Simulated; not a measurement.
# Te3As2 (001): surface energy and levels

This session takes Te3As2 and sets out to compute energy, relaxation and work function or band edges of the (001) face.

Program: an electronic-structure code. Level of theory: DFT PBEsol, scalar-relativistic, plane waves, PAW. These are calculated values, not measurements.

1 further run of the same task is left out (set aside as unsound or not needed).

**1. The starting structure**

The structure is monoclinic, space group C2/m (No. 12). Conventional cell: a = 14.142 Å, b = 4.025 Å, c = 9.742 Å, α = 90.00°, β = 96.13°, γ = 90.00°. Te (site symmetry m) is surrounded by 3 As at 2.76 to 2.92 Å. Around Te (site symmetry m) lie 3 As at 2.67 to 2.94 Å. Around Te (site symmetry m) lie 3 As at 2.78 to 2.81 Å. As (site symmetry m) has 6 Te at 2.78 to 2.94 Å in its first shell of neighbours. As (site symmetry m) is surrounded by 3 Te at 2.67 to 2.76 Å.

Coordinates:

```
CELL_PARAMETERS angstrom
7.07092 -2.01272 -0.06306
7.07092 2.01272 -0.06306
-0.95456 0.00000 9.69512
ATOMIC_POSITIONS crystal
Te 0.02938 0.02938 0.28551
Te 0.97062 0.97062 0.71449
Te 0.78165 0.78165 0.34071
Te 0.21835 0.21835 0.65929
Te 0.37661 0.37661 0.03810
Te 0.62339 0.62339 0.96190
As 0.20048 0.20048 0.14151
As 0.79952 0.79952 0.85849
As 0.61544 0.61544 0.44782
As 0.38456 0.38456 0.55218
```

It is the result of an earlier relaxation at this level (volume 27.57 Å³/atom; gap on the mesh: 0.25 eV).

Bulk energy on matching settings, from an earlier run: -6066.1314 eV/atom.

**2. Cutting the (001) slab**

Miller indices refer to the conventional cell of the relaxed bulk, C2/m (No. 12): a = 14.142 Å, b = 4.025 Å, c = 9.742 Å, α = 90.00°, β = 96.13°, γ = 90.00°.

Cut from the relaxed bulk: a (001) slab, 12.4 Å thick as cut, with 15 Å of vacuum; its outer planes are As (top) and As (bottom).

The slab as cut. Layers, bottom to top:

```csv
plane,atoms per cell,height over the lowest (Å)
1,As,0.00
2,Te,1.00
3,Te,1.74
4,As,2.74
5,Te,4.14
6,Te,4.67
7,As,5.71
8,As,6.72
9,Te,7.76
10,Te,8.29
11,As,9.69
12,Te,10.69
13,Te,11.43
14,As,12.43
```

**3. The slab as cut, atoms at the bulk's places**

A dipole layer in the vacuum cancels the field that periodic copies would set up if the slab's two faces differ.

input.yaml

```yaml
crystal:
  lattice:
    - [4.0254339201, 0.0, 0.0]
    - [-2.01271696, 7.071203761, 0.0]
    - [0.0, 0.0, 27.4277042747]
  atoms:
    - { symbol: As, position: [0.2636738542, 0.5273477084, 0.273446145] }
    - { symbol: Te, position: [0.4474098622, 0.8948197244, 0.3099669731] }
    - { symbol: Te, position: [0.6998053292, 0.3996106585, 0.3368783623] }
    - { symbol: As, position: [0.8835413372, 0.7670826744, 0.3733991904] }
    - { symbol: Te, position: [0.0652441802, 0.1304883604, 0.4242535159] }
    - { symbol: Te, position: [0.3170339663, 0.6340679326, 0.4437472771] }
    - { symbol: As, position: [0.4911255829, 0.9822511657, 0.4815713229] }
    - { symbol: As, position: [0.7296972043, 0.4593944085, 0.5184286771] }
    - { symbol: Te, position: [0.9037888208, 0.8075776417, 0.5562527229] }
    - { symbol: Te, position: [0.1555786069, 0.3111572138, 0.5757464841] }
    - { symbol: As, position: [0.3372814499, 0.6745628998, 0.6266008096] }
    - { symbol: Te, position: [0.5210174579, 0.0420349158, 0.6631216377] }
    - { symbol: Te, position: [0.7734129249, 0.5468258499, 0.6900330269] }
    - { symbol: As, position: [0.9571489329, 0.9142978658, 0.726553855] }
basis:
  ecutwfc: 420
kpoints:
  mp_grid: { grid: [9, 5, 1] }
hamiltonian:
  xc: pbesol
scf:
  occupations: { method: gaussian, width: 0.05 }
output:
  forces: true
  stress: true
  eigenvalues: true
  write_density: true
  write_potential: true
  elf: true
  volumetric_format: npy
efield:
  axis: 3
  dipole_correction: true
  ramp_width: 0.04
```

Launch:

```console
$ dft run input.yaml --threads 2 --pin off --max-ram 5120MiB --backend cpu --events-out ev --progress --plain --runs-dir out
```

The program printed:

```text
Warning: crystal.symmetry: narrowed to the stabiliser of the k-point mesh — unitary ops 2 → 1; excluded 1 operation that carries a point of the 9×5×1 mesh (shift [0, 0, 0]) off the mesh (the run samples exactly the mesh kpoints.mp_grid names, as under crystal.symmetry.detect: false, and its converged state has the mesh's symmetry, not the crystal's; ε∞, the Born charges and the force constants of a linear response (`dielectric:` by the response, `phonons.method: dfpt`) are averaged over those of the crystal's operations that the state keeps within a tolerance, where `mesh_tensors`, `unaveraged_element` or `gamma_mean_max_change_ev_ang2` stands beside them; a row that `dielectric.field_direction` solves alone is averaged likewise, with nothing beside; a Γ-centred mesh of equal divisions is mapped onto itself by every operation and keeps the whole group, as does a half-shifted one under kpoints.further_shifts: images)
Warning: RAYON_NUM_THREADS=2 ignored (pool sized by the plan → 2); use --threads N
Engine: dft, aarch64-unknown-linux-gnu
Pseudopotentials: kind: paw
Pseudopotential: As, paw, valence charge 15, recommended cutoff 420 eV (normal), As.paw
Pseudopotential: Te, paw, valence charge 16, recommended cutoff 420 eV (normal), Te.paw
Functional definition: PBEsol
  exchange = pbesol_x
  correlation = pbesol_c
Crystal: 14 atoms, lattice volume = 780.720 Å³
Basis set: ecut = 420 eV, 15327 PW (Γ), exchange–correlation on 54×100×384 points (8 copies of the dense FFT grid, shifted against one another)
Bands: 131, of which v1, the nominal top of the filled ones, is band 109 counted from 1 (108 counted from 0)
Symmetry: 1 space group operations
k-points: 23 of 45 (time reversal used)
Non-local potential: As, projectors of the file, l = 0: 2, l = 1: 2, l = 2: 3, l = 3: 1
Non-local potential: Te, projectors of the file, l = 0: 2, l = 1: 2, l = 2: 2, l = 3: 2
PAW form: soft (Blöchl's): semilocal exchange-correlation on the pseudo side does not see the compensation charge
PAW frozen core: As, regenerated for the run's functional, and the local potential with it (the file was generated under x = pbe(κ = 0.804, μ = 0.2195149727645171), c = pbe(β = 0.06672455060314922))
PAW frozen core: Te, regenerated for the run's functional, and the local potential with it (the file was generated under x = pbe(κ = 0.804, μ = 0.2195149727645171), c = pbe(β = 0.06672455060314922))
PAW one-centre angular grid: As, 590 points (default); XC on 64 Gauss nodes
PAW one-centre angular grid: Te, 590 points (default); XC on 64 Gauss nodes
Initial density: superposition of atomic densities (neutral atoms: chi_scale 0, normalization atom), corrected by the library's trained network
Initial wavefunctions: pseudopotential atomic-orbital guess
Functional: x = pbesol(κ = 0.804, μ = 0.12345679012345678), c = pbesol(β = 0.046)
SCF iter   1: F=—  HF=-84088.404983 eV  |F-HF|=—  |Δ(HF+E_count)|=         —  Δρ=2.27e-3  dr2=2.40e-1  ethr=1.77e-3  p=0.000 e·Å  D=5.73e-12 V/Å  ΔV_dip=-0.00 eV  dr2_dipole=1.45e-7  V_vac-E_F(+/−)=4.10/4.10 eV  ⟨swp⟩=8.2  Hψ=12429  notcnv=0  defer=103
efield: sawtooth ramp at fractional position 0.9800 (placed from the atoms, in the widest stretch of the axis that holds none; the zero of the levels goes with the place), width 0.0400; the density the first Hamiltonian is built on has a dipole p = 0.000 e·Å; the dipole correction subtracts the counter field D = 5.73e-12 V/Å, which shifts the + side's vacuum level by -0.00 eV against the − side's; the planar-averaged density in the ramp window peaks in size at 1.4e-5 e/Å³
preconditioner: auto → LDOS  [metal: Δε(μ)=0.014 eV  Ē_g=8.468 eV  σ=0.050 eV  W_gap=0.16  n_scr=154 (ndim 8)  ℏωp=11.7 eV  f_vac=0.478  D(μ)=8.29/eV (n_scr^D=30)  β→1.0]
SCF iter   2: F=—  HF=-84088.382352 eV  |F-HF|=—  |Δ(HF+E_count)|=   2.26e-2  Δρ=9.84e-4  dr2=1.68e-2  ethr=1.10e-4  p=0.000 e·Å  D=2.31e-6 V/Å  ΔV_dip=-0.00 eV  dr2_dipole=2.73e-7  V_vac-E_F(+/−)=4.06/4.06 eV  ⟨swp⟩=2.0  Hψ=4130  notcnv=0  defer=322
SCF iter   3: F=—  HF=-84088.379331 eV  |F-HF|=—  |Δ(HF+E_count)|=   3.02e-3  Δρ=4.26e-4  dr2=7.61e-3  ethr=7.72e-6  p=-0.000 e·Å  D=-3.97e-8 V/Å  ΔV_dip=0.00 eV  dr2_dipole=4.89e-9  V_vac-E_F(+/−)=4.06/4.06 eV  ⟨swp⟩=2.1  Hψ=5372  notcnv=0  defer=322
SCF iter   4: F=—  HF=-84088.378589 eV  |F-HF|=—  |Δ(HF+E_count)|=   7.42e-4  Δρ=1.83e-4  dr2=2.51e-3  ethr=3.49e-6  p=0.000 e·Å  D=5.03e-7 V/Å  ΔV_dip=-0.00 eV  dr2_dipole=5.71e-9  V_vac-E_F(+/−)=4.06/4.06 eV  ⟨swp⟩=3.0  Hψ=5321  notcnv=0  defer=322
SCF iter   5: F=—  HF=-84088.378415 eV  |F-HF|=—  |Δ(HF+E_count)|=   1.74e-4  Δρ=5.29e-5  dr2=2.62e-4  ethr=1.15e-6  p=0.000 e·Å  D=1.22e-7 V/Å  ΔV_dip=-0.00 eV  dr2_dipole=6.94e-10  V_vac-E_F(+/−)=4.07/4.07 eV  ⟨swp⟩=2.0  Hψ=2821  notcnv=0  defer=322
SCF iter   6: F=—  HF=-84088.378400 eV  |F-HF|=—  |Δ(HF+E_count)|=   1.51e-5  Δρ=2.25e-5  dr2=2.00e-5  ethr=1.20e-7  p=0.000 e·Å  D=2.52e-7 V/Å  ΔV_dip=-0.00 eV  dr2_dipole=5.13e-10  V_vac-E_F(+/−)=4.07/4.07 eV  ⟨swp⟩=2.0  Hψ=3128  notcnv=0  defer=322
SCF iter   7: F=—  HF=-84088.378624 eV  |F-HF|=—  |Δ(HF+E_count)|=   2.24e-4  Δρ=9.00e-6  dr2=2.28e-6  ethr=9.19e-9  p=0.000 e·Å  D=7.53e-8 V/Å  ΔV_dip=-0.00 eV  dr2_dipole=2.78e-11  V_vac-E_F(+/−)=4.07/4.07 eV  ⟨swp⟩=2.0  Hψ=4573  notcnv=0  defer=322
SCF iter   8: F=—  HF=-84088.378624 eV  |F-HF|=—  |Δ(HF+E_count)|=   5.39e-8  Δρ=3.20e-6  dr2=2.49e-7  ethr=1.05e-9  p=0.000 e·Å  D=9.26e-8 V/Å  ΔV_dip=-0.00 eV  dr2_dipole=1.44e-11  V_vac-E_F(+/−)=4.07/4.07 eV  ⟨swp⟩=2.0  Hψ=4555  notcnv=0  defer=322
SCF iter   9: F=-84088.378624 eV  HF=-84088.378624 eV  |F-HF|=2.33e-10  |Δ(HF+E_count)|=   8.35e-8  Δρ=1.16e-6  dr2=2.23e-8  ethr=4.59e-11  p=0.000 e·Å  D=5.07e-8 V/Å  ΔV_dip=-0.00 eV  dr2_dipole=2.12e-12  V_vac-E_F(+/−)=4.07/4.07 eV  ⟨swp⟩=20.3  Hψ=22325  notcnv=0
SCF 1 converged in 9 iterations: F = -84088.378624 eV  dr2 = 2.23e-8
WARN: The output density's exchange-correlation potential varies sharply where the density is thin. Do not read a vacuum level from v_tot or v_xc, or from such a field of the output density. On a cell that repeats whose density bears no net charge and no dipole along the vacuum's axis use v_es (v_loc + v_h of the components); under efield.dipole_correction with no amplitude use v_es + v_field, which holds any external_charges[].barrier, or the levels of the report's work_function block, which leave it out; under a non-zero efield.amplitude the vacuum is tilted and has no level; on a cell that repeats and bears such a dipole with no correction it is tilted too, and efield.dipole_correction with no amplitude gives each side of its ramp a level where efield: is served; in a cell that repeats whose density bears a net charge (total_charge, or a fill off its count) it is curved and has none; of a slab under crystal.periodic whose density bears no net charge use v_es, which has a level on each side, short of where the two are joined; of another it falls or rises all the way out and has none; of a slab beside external_charges read slab_vacuum_level instead, which it has where they leave it neutral. The grid or the basis barely resolves most such structure, and the values can differ between equally converged runs; as a rule a tighter scf.convergence.dr2_threshold does not remove it. Where the density itself ripples (under the LDA too) a higher basis.ecutwfc lessens it. The files hold the spikes' plane waves up to the density's cutoff. Files: v_tot_of_output_density and the like, and their columns of v_z.tsv (output.write_potential); v_xc_of_output_density and the like, and their columns of v_comp_z.tsv (output.write_potential_components). Measured: with its Gaussian average of σ = 0.25 Å subtracted twice, the exchange-correlation potential is over 0.1 eV at 68 of the grid points where the equally averaged density (valence and model cores) is under 1e-3 e/Å³, and 0.177 eV at the most among them, at an averaged density of 8.0e-9 e/Å³. The input density's (outcome.potential() and, of a run that writes arrays, v_tot and v_xc) is over 0.1 eV, so measured, at 50 points of its own thin density, 0.129 eV at the most. See output.write_potential in the manual, Limitations
SCF converged after 9 iterations
Free energy (F): -84088.378624 eV
Harris-Foulkes:  -84088.378624 eV  (|F-HF|=2.33e-10)
Internal energy: -84088.367957 eV  (E = F + TS)
E sigma→0 (E₀):  -84088.373290 eV
Entropy (-TS):   -0.010667 eV (-0.762 meV/atom)
Fermi energy:    2.974853 eV
Dipole field:    D = -0.000001 V/Å  (p = -0.000004 e·Å, saw-weighted, corrected)
Work function:   Φ+ = 4.0705 eV   Φ− = 4.0705 eV
Levels:          The Fermi level and band energies are counted from a zero that moves with the ramp; work functions are not
--- Per-component energies (eV) ---
  E_band       = -5036.067778
  E_kinetic    = 2053.572136
  E_local      = -201114.075582  (includes V_loc(G=0)·N_el)
  E_nonlocal   = -6475.954793
  E_hartree    = 101722.749369
  E_xc         = -1455.144746
  E_vxc        = -1302.635750  (∫ρ·V_xc dr)
  E_paw        = -47427.394152  (= ΣΔE_a)
  E_vpaw       = -1642.481969  (= ΣTr[D̂ρ^β])
  E_aug_tail   = -0.001405  (compensation charges beyond the density's cutoff)
  E_efield     = 0.000000  (sawtooth field / dipole correction)
  E_vefield    = 0.000000  (∫n·V_field dr)
  E_ewald      = 68599.084123
  E_core_change = 8.797094  (= ΣΔE_core)
  E_smearing   = -0.010667  (= −TS)
  E_closure    = -0.000000  (closes the sum)
  Σ components = -84088.378624   (vs F -84088.378624, Δ=0.00e0)
--- Forces (eV/Å), atoms counted from 1 ---
  atom   1  As     0.00140566     0.23526536     1.09126446
  atom   2  Te    -0.00142290    -0.68296096    -0.28236434
  atom   3  Te    -0.00092195     0.06170604    -0.84502068
  atom   4  As    -0.00013651     0.41266001     0.32526627
  atom   5  Te     0.00996347    -0.07635315    -0.13500117
  atom   6  Te    -0.00813442    -0.21224830    -0.20623797
  atom   7  As    -0.00763177     0.24405815     0.22477981
  atom   8  As     0.00763184    -0.24405825    -0.22477943
  atom   9  Te     0.00813432     0.21224853     0.20623764
  atom  10  Te    -0.00996354     0.07635308     0.13500112
  atom  11  As     0.00013657    -0.41266027    -0.32526619
  atom  12  Te     0.00092198    -0.06170562     0.84502048
  atom  13  Te     0.00142288     0.68296097     0.28236425
  atom  14  As    -0.00140564    -0.23526557    -1.09126429
  max |Σ_I F_I| component: 3.91e-8 eV/Å
--- Stress (GPa, compression-positive) ---
       -0.638403      -0.012319      -0.000414
       -0.012319      -0.630785       0.308488
       -0.000414       0.308488      -0.891924
  P = ⅓ Tr σ = -0.7204 GPa (-7.204 kbar)
--- Band table (eV; the first three rows and the last of 23) ---
  k-point 0: bands = ["-34.7582", "-34.7582", "-34.7575", "-34.7575", "-34.6993", "-34.6993", "-34.6824", "-34.6824", "-34.6718", "-34.6718", "-34.5001", "-34.5001", "-34.4987", "-34.4987", "-34.4972", "-34.4970", "-34.4936", "-34.4935", "-34.4851", "-34.4851", "-34.4747", "-34.4723", "-34.4591", "-34.4591", "-34.4541", "-34.4529", "-34.4477", "-34.4476", "-34.4300", "-34.4298", "-34.4224", "-34.4223", "-34.4183", "-34.4183", "-34.4106", "-34.4106", "-34.4060", "-34.4040", "-34.4034", "-34.4027", "-33.7045", "-33.7045", "-33.7009", "-33.7009", "-33.6894", "-33.6894", "-33.6811", "-33.6810", "-33.6795", "-33.6793", "-33.6780", "-33.6779", "-33.6764", "-33.6764", "-33.6423", "-33.6423", "-33.6418", "-33.6417", "-33.6417", "-33.6407", "-33.6322", "-33.6317", "-33.6229", "-33.6222", "-33.5868", "-33.5868", "-33.5860", "-33.5859", "-33.5664", "-33.5664", "-11.5963", "-11.2564", "-10.6867", "-10.1437", "-9.2850", "-9.2361", "-8.9212", "-8.8179", "-7.9441", "-7.4877", "-7.0300", "-6.4233", "-6.2072", "-5.7907", "-3.3363", "-2.7671", "-1.6892", "-1.4133", "-1.0154", "-0.8692", "-0.7283", "-0.5030", "-0.4087", "-0.3687", "-0.3214", "-0.2549", "0.4644", "0.5491", "0.7407", "0.7738", "0.9542", "1.1824", "1.3120", "1.6448", "1.7011", "1.7066", "1.8746", "1.9614", "2.6872", "2.7961", "3.4164", "3.4759", "3.6967", "3.7230", "3.8142", "3.8416", "3.9224", "4.1966", "4.3188", "4.4335", "4.5712", "4.5722", "4.8755", "5.0914", "5.3409", "5.8236", "5.9935", "6.4684", "6.7339", "7.1022", "7.6393"]
[... 3 lines left out ...]
```

Run time: 4 min. Hardware: 2 threads of Arm Neoverse V1, shared host; peak memory 2.3 GiB.

This gives work function 4.07 eV.

The maps below are laid out on this run's own conventional cell (a, b, c = 14.142, 4.025, 27.428 Å).

Density in a lattice plane of the grid's cell (edges 14.14 and 27.43 Å, at 0.000 of the third edge), which holds As and Te.

Values in e/Å³, 12 rows by 6 columns:
```
 0.00  0.00  0.00  0.00  0.00  0.00
 0.00  0.00  0.00  0.00  0.00  0.00
 0.68  0.00  0.01  0.03  0.01  0.08
 0.10  0.02  0.33 11.72  0.11  0.46
 0.12 13.18  0.26  0.03  0.07  0.29
 0.06  0.04  0.12  5.34  0.41  0.13
 0.67  0.18  1.61  0.07  0.03  0.16
 0.05  0.06  0.11  0.60  6.79  0.21
 0.01  0.08  0.25  0.05  0.01  0.01
 0.00  0.00  0.00  0.00  0.00  0.00
 0.00  0.00  0.00  0.00  0.00  0.00
 0.00  0.00  0.00  0.00  0.00  0.00
```
Columns run along the first of these edges and rows up along the second, over one cell in 6 and 12 even steps from the bottom left corner. Atoms in the plane (fractional): As at (0.26, 0.27), Te at (0.45, 0.31), Te at (0.70, 0.34), As at (0.88, 0.37), Te at (0.07, 0.42), Te at (0.32, 0.44), As at (0.49, 0.48), As at (0.73, 0.52), Te at (0.90, 0.56), Te at (0.16, 0.58), As at (0.34, 0.63), Te at (0.52, 0.66), Te at (0.77, 0.69), As at (0.96, 0.73).

ELF in the same plane.

Ten even steps from ' ' (0.00) to '@' (0.80):
```
                        
                        
                        
**                    ++
@@--            ::@@--@@
**    ..  ::++%%++  ++##
    ..--####..##..##**  
..%%==**%%--::..    --##
**%%====  ..    ++##**  
      ..==++**++@@##::++
**++==**  %%**::    ..  
##++++++##..    ::..##%%
....    ..**##----++####
    ::**%%..**..##++  ..
    %%@@##**%%          
    ::##::              
                        
                        
                        
                        
```
Columns run along the first of these edges and rows up along the second, over one cell in 12 and 20 even steps from the bottom left corner. Atoms in the plane (fractional): As at (0.26, 0.27), Te at (0.45, 0.31), Te at (0.70, 0.34), As at (0.88, 0.37), Te at (0.07, 0.42), Te at (0.32, 0.44), As at (0.49, 0.48), As at (0.73, 0.52), Te at (0.90, 0.56), Te at (0.16, 0.58), As at (0.34, 0.63), Te at (0.52, 0.66), Te at (0.77, 0.69), As at (0.96, 0.73).

Both are smooth fields of the valence electrons: close to the nuclei they are not physical.

Outside the cores ELF peaks at 0.88 beside As, off the lines to its neighbours, 1.3 Å from As; 0.81 beside Te, off the lines to its neighbours, 1.4 Å from Te; 0.68 on the As–Te line, 1.2 Å from As.

(Part 1 of 2 ends here.)
